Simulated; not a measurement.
**AsBr− (doublet): from Hartree-Fock to the top rungs at distance As1–Br2 = 3.006 Å, aug-cc-pVDZ**

Aim: climb from Hartree-Fock through coupled cluster and multireference methods for AsBr− (doublet) at one geometry and basis, and see what each rung misses.

The runs use an electronic-structure code, Gaussian basis; aug-cc-pVDZ, core rule «outside noble gas», up to 28 orbitals frozen.

Plan: UHF; CCSD(T) on ROHF; CCSD(T) on UHF; BCCD(T) on ROHF; CISD; CCSDT(Q) on ROHF; CCSDT(Q) on UHF; CASSCF and MRCISD+Q, 3 electrons in 3 orbitals; CASSCF and NEVPT2, 3 electrons in 3 orbitals; CASSCF and MRCISD+Q, 13 electrons in 8 orbitals; CASSCF and MRCISD+Q(relaxed), 13 electrons in 8 orbitals; CASSCF and NEVPT2, 13 electrons in 8 orbitals.

20 further runs of the same task are left out: 1 for a known fault of the program, 18 that didn't finish, 1 set aside as unsound or not needed.

### Step 1. The system

The geometry derives from a PBE0/def2-TZVPD stationary point (not a proven minimum). One bond is set to the value named and the two fragments are kept rigid. No spin-orbit coupling is included. The filled d shell of As, Br may be among the frozen orbitals whatever the setting's name suggests; the logs give the count.

2 atoms, charge -1, spin multiplicity 2.

Atoms are counted from 1 here; the program's logs count them from 0.

No contacts short enough for the rule that draws bonds.

In the tables R marks a restricted open-shell determinant and U an unrestricted one; 'pair' is the active space of 3 electrons in 3 orbitals; 'valence' is the active space of 13 electrons in 8 orbitals; energies count from the table's Hartree-Fock row.

### Step 2. UHF

in.yaml

```yaml
crystal:
  periodic: [false, false, false]
  atoms:
    - {symbol: As, position_ang: [0.000000, 0.000000, 0.000000]}
    - {symbol: Br, position_ang: [0.000000, 0.000000, 3.006000]}
basis:
  gaussian: {orbitals: aug-cc-pVDZ}
total_charge: -1
magnetization: {spin_polarized: true, initial_magnetization: 1}
hamiltonian: {xc: hf}
output: {orbitals: {seedname: orbitals}}
```

On the command line:

```console
dft run in.yaml --threads 1 --pin off --events-out ev --progress --plain --max-ram 2393MiB
```

Standard output:

```text
Functional definition: HF
  name "HF"
  cite "Fock, Z. Phys. 61, 126 (1930) doi:10.1007/BF01340294"
  parent pbe
  exchange = exact_x
  correlation = 0
819 factors; integrals over basis functions are off by at most 4.6e-4 eV
mean field evaluation 1: about -130793.1850 eV, gradient 8.2e0 eV
mean field evaluation 2: about -130793.1850 eV, gradient 8.2e0 eV
mean field evaluation 4: about -130793.9824 eV, gradient 1.2e0 eV
mean field evaluation 8: about -130794.0216 eV, gradient 1.0e-2 eV
mean field evaluation 16: about -130794.3955 eV, gradient 9.7e-3 eV
mean field evaluation 32: about -130794.1949 eV, gradient 1.1e0 eV
mean field evaluation 64: about -130794.1941 eV, gradient 2.1e-1 eV
mean field evaluation 96: about -130794.1827 eV, gradient 2.2e-1 eV
mean field evaluation 128: about -130794.0216 eV, gradient 1.2e-3 eV
mean field evaluation 160: about -130782.2472 eV, gradient 1.3e1 eV
mean field -130794.39550221 eV, -4806.6053790808 hartree, gradient 1.8e-5 eV, S^2 1.582551; 11 other end points of the search recorded, 0 dependent functions left out
reference -130794.39550221 eV, -4806.6053790808 hartree; 35, 34 occupied and 37, 38 virtual orbitals, 819 factors
Total energy: -130794.39550221 eV, -4806.6053790808 hartree
```

It took 9.5 s on 1 thread of AMD EPYC 9R45, shared host.

From the report: ⟨S²⟩ of the determinant 1.583 (pure doublet: 0.75). The determinant is far from a pure spin state, so its energy mixes those of several spin states (harmless only where they are near-degenerate, as at dissociation).

### Step 3. CCSD(T) on ROHF

in.yaml

```yaml
crystal:
  periodic: [false, false, false]
  atoms:
    - {symbol: As, position_ang: [0.000000, 0.000000, 0.000000]}
    - {symbol: Br, position_ang: [0.000000, 0.000000, 3.006000]}
basis:
  gaussian: {orbitals: aug-cc-pVDZ}
total_charge: -1
magnetization: {spin_polarized: false, initial_magnetization: 1}
correlation: {method: ccsd_t, electrons: outside_noble_gas}
output: {forces: true}
```

Same command.

Standard output, cut to the lines that bear on the results:

```text
Functional definition: HF
  name "HF"
  cite "Fock, Z. Phys. 61, 126 (1930) doi:10.1007/BF01340294"
  parent pbe
[...]
819 factors; integrals over basis functions are off by at most 4.6e-4 eV
[...]
mean field -130793.92486048 eV, -4806.5880833160 hartree, gradient 1.6e-6 eV, S^2 0.750000; 9 other end points of the search recorded, 0 dependent functions left out
[...]
determinant -130793.92486048 eV, -4806.5880833160 hartree, with singles and doubles -130800.43434589 eV, -4806.8273024926 hartree
determinant -130792.68856685 eV, -4806.5426503632 hartree, with singles and doubles -130799.27555832 eV, -4806.7847178348 hartree
determinant -130791.70156229 eV, -4806.5063786149 hartree, with singles and doubles -130798.27552084 eV, -4806.7479671354 hartree
unrestricted determinant -130794.39550221 eV, -4806.6053790808 hartree, S^2 1.5826
28 core orbitals not correlated: weight in the atoms' cores, before any rotation towards them, 1.000 or more for the frozen orbitals, at most 0.000 for the correlated occupied ones
reference -130793.92486048 eV, -4806.5880833160 hartree; 7, 6 occupied and 37, 38 virtual orbitals, 819 factors
second order -5.67934833 eV of doubles, -0.05950410 eV of singles
cycle   1  -6.51002131 eV  change   -5.4e-4 eV  update   1.5e-3
[...]
cycle  11  -6.51069327 eV  change   -4.4e-7 eV  update   4.6e-7
perturbative correction -0.22349478 eV, -0.0082132817 hartree
[...]
Total energy: -130800.65904853 eV, -4806.8355601623 hartree
Atom 0 at     0.000000     0.000000     0.000000 Å, force     0.000000    -0.000000     1.217522 eV/Å
Atom 1 at     0.000000     0.000000     3.006000 Å, force    -0.000000     0.000000    -1.217522 eV/Å
Dipole moment:     0.000000     0.000000    -0.133230 e Å
```

Run time: 25 s. Hardware: 1 thread of AMD EPYC 9R45, shared host.

From the report: correlation -6.7342 eV; T1 0.024; largest double amplitude 0.06.

### Step 4. CCSD(T) on UHF

in.yaml: that of step 3 with these lines changed.

```diff
@@ -8,3 +8,3 @@
 total_charge: -1
-magnetization: {spin_polarized: false, initial_magnetization: 1}
+magnetization: {spin_polarized: true, initial_magnetization: 1}
 correlation: {method: ccsd_t, electrons: outside_noble_gas}
```

Launched as before.

Standard output, cut to the lines that bear on the results:

```text
Functional definition: HF
  name "HF"
  cite "Fock, Z. Phys. 61, 126 (1930) doi:10.1007/BF01340294"
  parent pbe
[...]
819 factors; integrals over basis functions are off by at most 4.6e-4 eV
[...]
mean field -130794.39550221 eV, -4806.6053790808 hartree, gradient 2.2e-6 eV, S^2 1.582554; 20 other end points of the search recorded, 0 dependent functions left out
determinant -130794.39550221 eV, -4806.6053790808 hartree, with singles and doubles -130800.52121826 eV, -4806.8304949933 hartree
determinant -130794.18467002 eV, -4806.5976311406 hartree, with singles and doubles -130800.30261514 eV, -4806.8224614771 hartree
determinant -130794.16350276 eV, -4806.5968532584 hartree, with singles and doubles -130800.25367958 eV, -4806.8206631282 hartree
determinant -130792.78968943 eV, -4806.5463665496 hartree, with singles and doubles -130799.28057841 eV, -4806.7849023199 hartree
[...]
28 core orbitals not correlated: weight in the atoms' cores, before any rotation towards them, 1.000 or more for the frozen orbitals, at most 0.000 for the correlated occupied ones
reference -130794.39550221 eV, -4806.6053790808 hartree; 7, 6 occupied and 37, 38 virtual orbitals, 819 factors
second order -5.28167861 eV of doubles, -0.00000000 eV of singles
cycle   1  -6.14175429 eV  change   -6.5e-7 eV  update   3.6e-6
[...]
cycle  11  -6.14174744 eV  change    4.3e-8 eV  update   1.7e-7
perturbative correction -0.23788922 eV, -0.0087422675 hartree
WARN: the results are in doubt because among natural orbitals full CI differs from the method by +0.326 eV
[...]
Total energy: -130800.77513887 eV, -4806.8398264038 hartree
Atom 0 at     0.000000     0.000000     0.000000 Å, force     0.000000    -0.000000     0.200848 eV/Å
Atom 1 at     0.000000     0.000000     3.006000 Å, force    -0.000000     0.000000    -0.200848 eV/Å
Dipole moment:     0.007571    -0.000000    -0.412330 e Å
In doubt: among natural orbitals full CI differs from the method by +0.326 eV
```

Run time: 57 s. Hardware: 1 thread of AMD EPYC 9R45, shared host.

From the report: ⟨S²⟩ of the determinant 1.583 (pure doublet: 0.75); correlation -6.3796 eV; T1 0.030; largest double amplitude 0.07. The determinant is far from a pure spin state, so its energy mixes those of several spin states (harmless only where they are near-degenerate, as at dissociation). Mind the lines of doubt at the end of the log.

### Step 5. BCCD(T) on ROHF

in.yaml

```yaml
crystal:
  periodic: [false, false, false]
  atoms:
    - {symbol: As, position_ang: [0.000000, 0.000000, 0.000000]}
    - {symbol: Br, position_ang: [0.000000, 0.000000, 3.006000]}
basis:
  gaussian: {orbitals: aug-cc-pVDZ}
total_charge: -1
magnetization: {spin_polarized: false, initial_magnetization: 1}
correlation: {method: bccd_t, electrons: outside_noble_gas}
```

Same command.

Standard output, cut to the lines that bear on the results:

```text
Functional definition: HF
  name "HF"
  cite "Fock, Z. Phys. 61, 126 (1930) doi:10.1007/BF01340294"
  parent pbe
[...]
819 factors; integrals over basis functions are off by at most 4.6e-4 eV
[...]
mean field -130793.92486048 eV, -4806.5880833160 hartree, gradient 1.6e-6 eV, S^2 0.750000; 9 other end points of the search recorded, 0 dependent functions left out
[...]
determinant -130793.92486048 eV, -4806.5880833160 hartree, with singles and doubles -130800.43434589 eV, -4806.8273024926 hartree
determinant -130792.68856685 eV, -4806.5426503632 hartree, with singles and doubles -130799.27555832 eV, -4806.7847178348 hartree
determinant -130791.70156229 eV, -4806.5063786149 hartree, with singles and doubles -130798.27552084 eV, -4806.7479671354 hartree
unrestricted determinant -130794.39550221 eV, -4806.6053790808 hartree, S^2 1.5826
28 core orbitals not correlated: weight in the atoms' cores, before any rotation towards them, 1.000 or more for the frozen orbitals, at most 0.000 for the correlated occupied ones
reference -130793.92486048 eV, -4806.5880833160 hartree; 7, 6 occupied and 37, 38 virtual orbitals, 819 factors
second order -5.67934833 eV of doubles, -0.05950410 eV of singles
cycle   1  -6.50173074 eV  change    7.8e-3 eV  update   1.4e-2
[...]
cycle  10  -6.50052090 eV  change    1.1e-5 eV  update   1.4e-5
perturbative correction -0.23278669 eV, -0.0085547531 hartree
Total energy: -130800.65816806 eV, -4806.8355278059 hartree
```

Run time: 22 s. Hardware: 1 thread of AMD EPYC 9R45, shared host.

From the report: correlation -6.7333 eV; largest double amplitude 0.06.

### Step 6. CISD

in.yaml: that of step 5 with these lines changed.

```diff
@@ -9,2 +9,2 @@
 magnetization: {spin_polarized: false, initial_magnetization: 1}
-correlation: {method: bccd_t, electrons: outside_noble_gas}
+correlation: {active_space: {ras: {orbitals: [6, 1, 37], electrons: 13, max_holes: 2, max_particles: 2}, fixed_orbitals: true}}
```

Launched as before.

Standard output:

```text
Functional definition: HF
  name "HF"
  cite "Fock, Z. Phys. 61, 126 (1930) doi:10.1007/BF01340294"
  parent pbe
  exchange = exact_x
  correlation = 0
819 factors; integrals over basis functions are off by at most 4.6e-4 eV
mean field evaluation 1: about -130793.1732 eV, gradient 1.1e1 eV
mean field evaluation 2: about -130793.1732 eV, gradient 1.1e1 eV
mean field evaluation 4: about -130793.9083 eV, gradient 1.1e0 eV
mean field evaluation 8: about -130793.9249 eV, gradient 4.2e-4 eV
mean field evaluation 16: about -130791.7015 eV, gradient 4.1e-2 eV
mean field evaluation 32: about -130788.7677 eV, gradient 7.9e0 eV
mean field evaluation 64: about -130793.9233 eV, gradient 3.3e-1 eV
mean field -130793.92486048 eV, -4806.5880833160 hartree, gradient 1.6e-6 eV, S^2 0.750000; 9 other end points of the search recorded, 0 dependent functions left out
reference -130793.92486048 eV, -4806.5880833160 hartree; 35, 34 occupied and 37, 38 virtual orbitals, 819 factors
state -130799.81002468 eV, -4806.8043591113 hartree
Total energy: -130799.81002468 eV, -4806.8043591113 hartree
```

Wall time 11 s (1 thread of AMD EPYC 9R45, shared host).

From the report: 33,497 determinants.

### Step 7. CCSDT(Q) on ROHF

in.yaml: that of step 6 with these lines changed.

```diff
@@ -9,2 +9,2 @@
 magnetization: {spin_polarized: false, initial_magnetization: 1}
-correlation: {active_space: {ras: {orbitals: [6, 1, 37], electrons: 13, max_holes: 2, max_particles: 2}, fixed_orbitals: true}}
+correlation: {method: ccsdt_q, electrons: outside_noble_gas}
```

The command is unchanged.

Standard output, cut to the lines that bear on the results:

```text
Functional definition: HF
  name "HF"
  cite "Fock, Z. Phys. 61, 126 (1930) doi:10.1007/BF01340294"
  parent pbe
[...]
1267 factors; integrals over basis functions are off by at most 1.4e-7 eV
[...]
mean field -130793.92487856 eV, -4806.5880839808 hartree, gradient 8.5e-6 eV, S^2 0.750000; 9 other end points of the search recorded, 0 dependent functions left out
[...]
determinant -130793.92487856 eV, -4806.5880839808 hartree, with singles and doubles -130800.43436386 eV, -4806.8273031531 hartree
determinant -130792.68858525 eV, -4806.5426510395 hartree, with singles and doubles -130799.27557758 eV, -4806.7847185427 hartree
determinant -130791.70157968 eV, -4806.5063792538 hartree, with singles and doubles -130798.27554043 eV, -4806.7479678554 hartree
unrestricted determinant -130794.39552218 eV, -4806.6053798145 hartree, S^2 1.5826
28 core orbitals not correlated: weight in the atoms' cores, before any rotation towards them, 1.000 or more for the frozen orbitals, at most 0.000 for the correlated occupied ones
reference -130793.92487856 eV, -4806.5880839808 hartree; 7, 6 occupied and 37, 38 virtual orbitals, 1267 factors
second order -5.67935058 eV of doubles, -0.05950419 eV of singles
cycle   1  -6.26161945 eV  change   -5.2e-1 eV  update   9.6e-2
[...]
cycle  23  -6.77096586 eV  change   -3.0e-7 eV  update   1.6e-6
perturbative correction -0.01995168 eV, -0.0007332107 hartree
Total energy: -130800.71579610 eV, -4806.8376455973 hartree
```

Wall time 71 s (1 thread of AMD EPYC 9R45, shared host); peak memory 1 GiB.

From the report: correlation -6.7909 eV; T1 0.027; largest double amplitude 0.08.

### Step 8. CCSDT(Q) on UHF

in.yaml: that of step 7 with these lines changed.

```diff
@@ -8,3 +8,3 @@
 total_charge: -1
-magnetization: {spin_polarized: false, initial_magnetization: 1}
+magnetization: {spin_polarized: true, initial_magnetization: 1}
 correlation: {method: ccsdt_q, electrons: outside_noble_gas}
```

Launched as before.

Standard output, cut to the lines that bear on the results:

```text
Functional definition: HF
  name "HF"
  cite "Fock, Z. Phys. 61, 126 (1930) doi:10.1007/BF01340294"
  parent pbe
[...]
1267 factors; integrals over basis functions are off by at most 1.4e-7 eV
[...]
mean field -130794.39552218 eV, -4806.6053798145 hartree, gradient 2.4e-6 eV, S^2 1.582555; 18 other end points of the search recorded, 0 dependent functions left out
determinant -130794.39552218 eV, -4806.6053798145 hartree, with singles and doubles -130800.52123700 eV, -4806.8304956820 hartree
determinant -130794.18468966 eV, -4806.5976318625 hartree, with singles and doubles -130800.30263413 eV, -4806.8224621749 hartree
determinant -130794.16352276 eV, -4806.5968539934 hartree, with singles and doubles -130800.25369808 eV, -4806.8206638080 hartree
determinant -130792.78970823 eV, -4806.5463672403 hartree, with singles and doubles -130799.28059763 eV, -4806.7849030261 hartree
[...]
determinant -130794.02162681 eV, -4806.5916394131 hartree, with singles and doubles -130800.43952853 eV, -4806.8274929514 hartree
determinant -130791.79801771 eV, -4806.5099232859 hartree, with singles and doubles -130798.27880921 eV, -4806.7480879807 hartree
28 core orbitals not correlated: weight in the atoms' cores, before any rotation towards them, 1.000 or more for the frozen orbitals, at most 0.000 for the correlated occupied ones
reference -130794.39552218 eV, -4806.6053798145 hartree; 7, 6 occupied and 37, 38 virtual orbitals, 1267 factors
second order -5.28167693 eV of doubles, -0.00000000 eV of singles
cycle   1  -5.80863348 eV  change   -5.3e-1 eV  update   9.5e-2
[...]
cycle  48  -6.66979387 eV  change   -8.2e-8 eV  update   2.0e-7
perturbative correction -0.20413717 eV, -0.0075019027 hartree
WARN: the results are in doubt because among natural orbitals full CI differs from the method by +0.713 eV
Total energy: -130801.26945322 eV, -4806.8579921210 hartree
In doubt: among natural orbitals full CI differs from the method by +0.713 eV
```

It took 2.1 min on 1 thread of AMD EPYC 9R45, shared host; peak memory 0.7 GiB.

From the report: ⟨S²⟩ of the determinant 1.583 (pure doublet: 0.75); correlation -6.8739 eV; T1 0.096; largest double amplitude 0.38. The determinant is far from a pure spin state, so its energy mixes those of several spin states (harmless only where they are near-degenerate, as at dissociation). Mind the lines of doubt at the end of the log.

### Step 9. CASSCF and MRCISD+Q, 3 electrons in 3 orbitals

in.yaml

```yaml
crystal:
  periodic: [false, false, false]
  atoms:
    - {symbol: As, position_ang: [0.000000, 0.000000, 0.000000]}
    - {symbol: Br, position_ang: [0.000000, 0.000000, 3.006000]}
basis:
  gaussian: {orbitals: aug-cc-pVDZ}
total_charge: -1
magnetization: {spin_polarized: false, initial_magnetization: 1}
correlation: {method: fic_mrcisd_q, electrons: outside_noble_gas, active_space: {window: {electrons: 3, orbitals: 3}}}
```

Same command.

Standard output, cut to the lines that bear on the results:

```text
Functional definition: HF
  name "HF"
  cite "Fock, Z. Phys. 61, 126 (1930) doi:10.1007/BF01340294"
  parent pbe
[...]
819 factors; integrals over basis functions are off by at most 4.6e-4 eV
[...]
mean field -130793.92486048 eV, -4806.5880833160 hartree, gradient 1.6e-6 eV, S^2 0.750000; 9 other end points of the search recorded, 0 dependent functions left out
reference -130793.92486048 eV, -4806.5880833160 hartree; 35, 34 occupied and 37, 38 virtual orbitals, 819 factors
state -130794.23360462 eV, -4806.5994294541 hartree
contracted CI cycle   1: correlation 0.00000000 eV, 0.0000000000 hartree, residual 1.77e1 eV
contracted CI cycle   2: correlation -5.41884056 eV, -0.1991387174 hartree, residual 2.77e0 eV
contracted CI cycle   3: correlation -5.60572831 eV, -0.2060067158 hartree, residual 1.01e0 eV
contracted CI cycle   4: correlation -5.63353755 eV, -0.2070286863 hartree, residual 4.40e-1 eV
[...]
contracted CI cycle   5: correlation -5.69655576 eV, -0.2093445628 hartree, residual 1.26e-1 eV
contracted CI cycle   6: correlation -5.69714021 eV, -0.2093660409 hartree, residual 8.20e-2 eV
contracted CI cycle   7: correlation -5.69735920 eV, -0.2093740887 hartree, residual 4.18e-2 eV
contracted CI cycle   8: correlation -5.69740226 eV, -0.2093756713 hartree, residual 1.40e-2 eV
contracted CI cycle   9: correlation -5.69740656 eV, -0.2093758292 hartree, residual 4.15e-3 eV
contracted CI cycle  10: correlation -5.69740698 eV, -0.2093758447 hartree, residual 1.56e-3 eV
contracted CI cycle  11: correlation -5.69740706 eV, -0.2093758476 hartree, residual 8.24e-4 eV
state -130794.21344117 eV, -4806.5986884608 hartree; corrected -130800.60606936 eV, -4806.8336132138 hartree
state -130794.21344117 eV, -4806.5986884608 hartree; corrected -130800.60606936 eV, -4806.8336132138 hartree
WARN: the results are in doubt because another end's mean lies 0.020 eV lower, and its corrected mean 0.029 eV higher
Total energy: -130800.60606936 eV, -4806.8336132138 hartree
In doubt: another end's mean lies 0.020 eV lower, and its corrected mean 0.029 eV higher
```

Run time: 19 s. Hardware: 1 thread of AMD EPYC 9R45, shared host.

From the report: 5 determinants; active occupations 1.96, 1.00, 0.04. The program marks this result as in doubt; its last lines say why.

### Step 10. CASSCF and NEVPT2, 3 electrons in 3 orbitals

in.yaml: that of step 9 with these lines changed.

```diff
@@ -9,2 +9,2 @@
 magnetization: {spin_polarized: false, initial_magnetization: 1}
-correlation: {method: fic_mrcisd_q, electrons: outside_noble_gas, active_space: {window: {electrons: 3, orbitals: 3}}}
+correlation: {method: sc_nevpt2, electrons: outside_noble_gas, active_space: {window: {electrons: 3, orbitals: 3}}}
```

Same command.

Standard output, cut to the lines that bear on the results:

```text
Functional definition: HF
  name "HF"
  cite "Fock, Z. Phys. 61, 126 (1930) doi:10.1007/BF01340294"
  parent pbe
[...]
819 factors; integrals over basis functions are off by at most 4.6e-4 eV
[...]
mean field -130793.92486048 eV, -4806.5880833160 hartree, gradient 1.6e-6 eV, S^2 0.750000; 9 other end points of the search recorded, 0 dependent functions left out
reference -130793.92486048 eV, -4806.5880833160 hartree; 35, 34 occupied and 37, 38 virtual orbitals, 819 factors
state -130794.23360462 eV, -4806.5994294541 hartree
state -130794.23360462 eV, -4806.5994294541 hartree; corrected -130799.61139919 eV, -4806.7970597594 hartree
state -130794.21344117 eV, -4806.5986884608 hartree
state -130794.21344117 eV, -4806.5986884608 hartree; corrected -130799.74718247 eV, -4806.8020497029 hartree
state -130794.21344117 eV, -4806.5986884608 hartree; corrected -130799.74718247 eV, -4806.8020497029 hartree
WARN: the results are in doubt because another end's mean lies 0.020 eV lower, and its corrected mean 0.136 eV higher
Total energy: -130799.74718247 eV, -4806.8020497029 hartree
In doubt: another end's mean lies 0.020 eV lower, and its corrected mean 0.136 eV higher
```

It took 19 s on 1 thread of AMD EPYC 9R45, shared host.

From the report: 5 determinants; active occupations 1.96, 1.00, 0.04. The program marks this result as in doubt; its last lines say why.

[end of part 1 of 2]
